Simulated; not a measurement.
# FH₃MoO₃S: inputs that go wrong

3 inputs were typed for FH₃MoO₃S. Each is run as it stands; the log then has to tell whether the result can be used.

Program: an electronic-structure code, Gaussian basis. Level of theory: the settings change from run to run. These are calculated values, not measurements.

### 1 The molecule

The structure was relaxed beforehand with PBE0-D4 in a triple-zeta def2 set. Mo takes a core potential in def2 sets; no spin-orbit term is included.

SMILES `[OH][Mo]([OH])([OH])([F])=[S]`, 9 atoms, charge 0, spin multiplicity 1.

Atoms are counted from 1 here; the program's logs count them from 0.

Bond lengths: O1–Mo2 1.879 Å, O1–H7 0.963 Å, Mo2–O3 1.850 Å, Mo2–O4 1.879 Å, Mo2–F5 1.909 Å, Mo2–S6 2.087 Å, O3–H8 0.963 Å, O4–H9 0.963 Å. Angles: Mo2–O1–H7 116.0°, O1–Mo2–O3 90.7°, O1–Mo2–O4 138.3°, O1–Mo2–F5 80.7°, O1–Mo2–S6 110.1°, O3–Mo2–O4 90.6°, O3–Mo2–F5 154.9°, O3–Mo2–S6 103.3°, O4–Mo2–F5 80.7°, O4–Mo2–S6 110.1°, F5–Mo2–S6 101.8°, Mo2–O3–H8 124.2°, Mo2–O4–H9 115.9°.

### 2 Attempt 1

Input file in.yaml:

```yaml
crystal:
  periodic: [false, false, false]
  atoms:
    - {symbol: O, position_ang: [1.089400, -0.153587, 0.515140]}
    - {symbol: Mo, position_ang: [-0.067704, 0.184592, 0.119374]}
    - {symbol: O, position_ang: [-0.577412, -0.709064, 0.723131]}
    - {symbol: O, position_ang: [-0.854225, -0.106363, -0.902469]}
    - {symbol: F, position_ang: [0.605086, 0.609934, -0.750171]}
    - {symbol: S, position_ang: [-0.500537, 1.238580, 0.621981]}
    - {symbol: H, position_ang: [1.627930, 0.005588, 0.206062]}
    - {symbol: H, position_ang: [-0.622834, -1.373621, 0.742838]}
    - {symbol: H, position_ang: [-0.631153, 0.090628, -1.507142]}
basis:
  gaussian: {orbitals: ANO-RCC-VTZP}
hamiltonian: {xc: {name: HF}}
correlation: {method: rpa}
```

Started as:

```sh
$ dft run in.yaml --threads 4 --pin off --events-out ev --progress --plain --max-ram 11315MiB
```

The log of the run:

```text
Functional definition: HF
  name "HF"
  cite "Fock, Z. Phys. 61, 126 (1930) doi:10.1007/BF01340294"
  parent pbe
  exchange = exact_x
  correlation = 0
1712 factors; integrals over basis functions are off by at most 7.7e-4 eV
mean field evaluation 1: about -129659.3625 eV, gradient 8.9e1 eV
mean field evaluation 2: about -129661.0177 eV, gradient 8.8e1 eV
mean field evaluation 4: about -129671.3500 eV, gradient 1.5e1 eV
mean field evaluation 8: about -129671.7159 eV, gradient 1.3e0 eV
mean field evaluation 16: about -129671.7342 eV, gradient 1.6e-4 eV
mean field evaluation 32: about -129657.3194 eV, gradient 2.0e1 eV
mean field -129671.73421236 eV, -4765.3483376459 hartree, gradient 4.2e-6 eV, S^2 0.000000; 2 other end points of the search recorded, 0 dependent functions left out
23 core orbitals not correlated: weight in the atoms' cores, before any rotation towards them, 0.999 or more for the frozen orbitals, at most 0.001 for the correlated occupied ones
reference -129671.73421236 eV, -4765.3483376459 hartree; 24, 24 occupied and 217, 217 virtual orbitals, 1712 factors
Total energy: -129725.52043059 eV, -4767.3249447084 hartree
Relativity: scalar
```

Wall time 25 s (4 threads of Arm Neoverse V2, shared host); peak memory 1.1 GiB.

Diagnosis: The run converged, but a converged run isn't a right one. The geometry is squeezed well below its size. The shortest distance is 0.64 Å (O1–H7), against 0.96 Å in the relaxed molecule. Its energy is no property of the relaxed molecule. To mend it, use the relaxed coordinates.

### 3 Attempt 2

Input file in.yaml:

```yaml
crystal:
  periodic: [false, false, false]
  atoms:
    - {symbol: O, position_ang: [1.537599, -0.249565, 0.684979]}
    - {symbol: Mo, position_ang: [-0.935067, -0.867580, 1.475388]}
    - {symbol: O, position_ang: [-0.935067, -0.917580, 1.175388]}
    - {symbol: O, position_ang: [-1.221029, -0.147491, -1.170736]}
    - {symbol: F, position_ang: [0.993117, 0.937254, -1.111953]}
    - {symbol: S, position_ang: [-0.829220, 2.032452, 1.043241]}
    - {symbol: H, position_ang: [2.346297, -0.068414, 0.383305]}
    - {symbol: H, position_ang: [-0.910695, -1.857285, 1.204731]}
    - {symbol: H, position_ang: [-0.981919, 0.222068, -2.076488]}
basis:
  gaussian: {orbitals: def2-TZVPD}
total_charge: -1
magnetization: {spin_polarized: true, initial_magnetization: 1}
hamiltonian: {xc: {name: wB97}}
```

Launched as before.

The log of the run:

```text
Functional definition: wB97
  name "wB97"
  cite "Chai & Head-Gordon, J. Chem. Phys. 128, 084106 (2008) doi:10.1063/1.2834918"
  cite "Becke, J. Chem. Phys. 107, 8554 (1997) doi:10.1063/1.475007"
  parameter omega = 0.4/bohr
  parameter cx1 = 1.13116
  parameter cx2 = -2.74915
  parameter cx3 = 12.0900
  parameter cx4 = -5.71642
  parameter css1 = -2.55352
  parameter css2 = 11.8926
  parameter css3 = -26.9452
  parameter css4 = 17.0927
  parameter cos1 = 3.99051
  parameter cos2 = -17.0066
  parameter cos3 = 1.07292
  parameter cos4 = 8.88211
  # The coefficients of nought are those of the uniform gas.
  exchange = spin_sum(e_x_unif_sr(omega)*poly(b97_u_x, 1, cx1, cx2, cx3, cx4)) + exact_x_lr(omega)
  correlation = spin_sum(e_c_pw_same_spin*poly(b97_u_same, 1, css1, css2, css3, css4))
      + integral(e_c_pw_opposite_spin*poly(b97_u_opposite, 1, cos1, cos2, cos3, cos4))
1503 factors; their error is unknown
556 factors; integrals over basis functions are off by at most 3.6e-5 eV
mean field evaluation 1: about -19170.7354 eV, gradient 1.8e2 eV
mean field evaluation 2: about -18833.4872 eV, gradient 2.9e2 eV
mean field evaluation 4: about -19216.1243 eV, gradient 6.8e1 eV
mean field evaluation 8: about -19240.5400 eV, gradient 4.4e0 eV
mean field evaluation 16: about -19242.5789 eV, gradient 1.9e0 eV
mean field evaluation 32: about -19146.2338 eV, gradient 2.1e2 eV
mean field evaluation 64: about -19241.7833 eV, gradient 2.8e0 eV
Error: SIGTERM received: run cancelled behind 72 evaluations of the mean field
```

Wall time 92 s (4 threads of Arm Neoverse V2, shared host).

Diagnosis: The run hit its time limit. One atom was put on top of another. The shortest distance is 0.30 Å (Mo2–O3), against 0.96 Å in the relaxed molecule. It also asks for charge -1 and multiplicity 2, another species or state than the molecule above. Its coordinates are also moved off the relaxed structure (shortest distance 0.30 Å, against 0.96 Å), and have to be restored too. Cure: restore the atom's position, and set charge and spin to those of the species named.

### 4 Attempt 3

Input file in.yaml:

```yaml
crystal:
  periodic: [false, false, false]
  atoms:
    - {symbol: O, position_ang: [1.624793, -0.276379, 0.772172]}
    - {symbol: Mo, position_ang: [-0.162478, 0.064396, 0.120582]}
    - {symbol: O, position_ang: [-0.907803, -1.020060, 1.308248]}
    - {symbol: O, position_ang: [-1.206044, -0.049474, -1.264024]}
    - {symbol: F, position_ang: [0.998505, 0.866376, -1.323180]}
    - {symbol: S, position_ang: [-0.768838, 2.014414, 0.938701]}
    - {symbol: H, position_ang: [2.369748, -0.156696, 0.325664]}
    - {symbol: H, position_ang: [-0.848060, -1.950270, 1.096961]}
    - {symbol: H, position_ang: [-0.849382, 0.273935, -2.120219]}
basis:
  gaussian: {orbitals: def2-TZVPD, point_charges: [{charge: 1.00, position_ang: [5.791, -0.109, 0.549]}]}
hamiltonian: {xc: {name: TPSS}, pseudopotentials: {relativity: none}}
```

Same command.

The log of the run:

```text
Error: YAML parse error: error: line 15 column 19: hamiltonian.xc: no functional is named "TPSS"; the names, which are not case-sensitive, are SVWN5, SPW92, PBE, PBE0, PBEsol, revPBE, revPBE0, RPBE, rPW86-PBE, HSE06, wPBEh, LC-wPBE, HISS, HF, BLYP, B3LYP, B3LYP5, BHLYP, CAM-B3LYP, r2SCAN, r2SCANh, r2SCAN0, r2SCAN50, B97, wB97, wB97X, wB97X-V, B97M-V, wB97M-V, B2PLYP, B2GP-PLYP, PBE0-DH, PBE-QIDH
  --> <input>:15:19
   |
13 | basis:
14 |   gaussian: {orbitals: def2-TZVPD, point_charges: [{charge: 1.00, position_ang: [5.…
15 | hamiltonian: {xc: {name: TPSS}, pseudopotentials: {relativity: none}}
   |                   ^ hamiltonian.xc: no functional is named "TPSS"; the names, which are not case-sensitive, are SVWN5, SPW92, PBE, PBE0, PBEsol, revPBE, revPBE0, RPBE, rPW86-PBE, HSE06, wPBEh, LC-wPBE, HISS, HF, BLYP, B3LYP, B3LYP5, BHLYP, CAM-B3LYP, r2SCAN, r2SCANh, r2SCAN0, r2SCAN50, B97, wB97, wB97X, wB97X-V, B97M-V, wB97M-V, B2PLYP, B2GP-PLYP, PBE0-DH, PBE-QIDH
```

Wall time 0.05 s (4 threads of Arm Neoverse V2, shared host).

Diagnosis: Refused before any calculation. The method's name isn't one that the program takes here. Its coordinates are also moved off the relaxed structure (shortest distance 0.88 Å, against 0.96 Å), and have to be restored too. To mend it, name a functional that the program knows, and remove the point charge.

### 5 How the tries ended

| attempt | level | ended | cause | time |
| --- | --- | --- | --- | --- |
| 1 | RPA/ANO-RCC-VTZP | converged | the geometry is squeezed well below its size | 25 s |
| 2 | wB97/def2-TZVPD | timeout | one atom was put on top of another | 92 s |
| 3 | TPSS/def2-TZVPD | refused | the method's name isn't one that the program takes here | 0.05 s |

**Reading.** 1 converged, 1 timeout, 1 refused. A refusal costs next to no computing time. The dangerous case is the input that converges on a wrong geometry, charge, spin, basis or grid: often only a look at the input shows it.
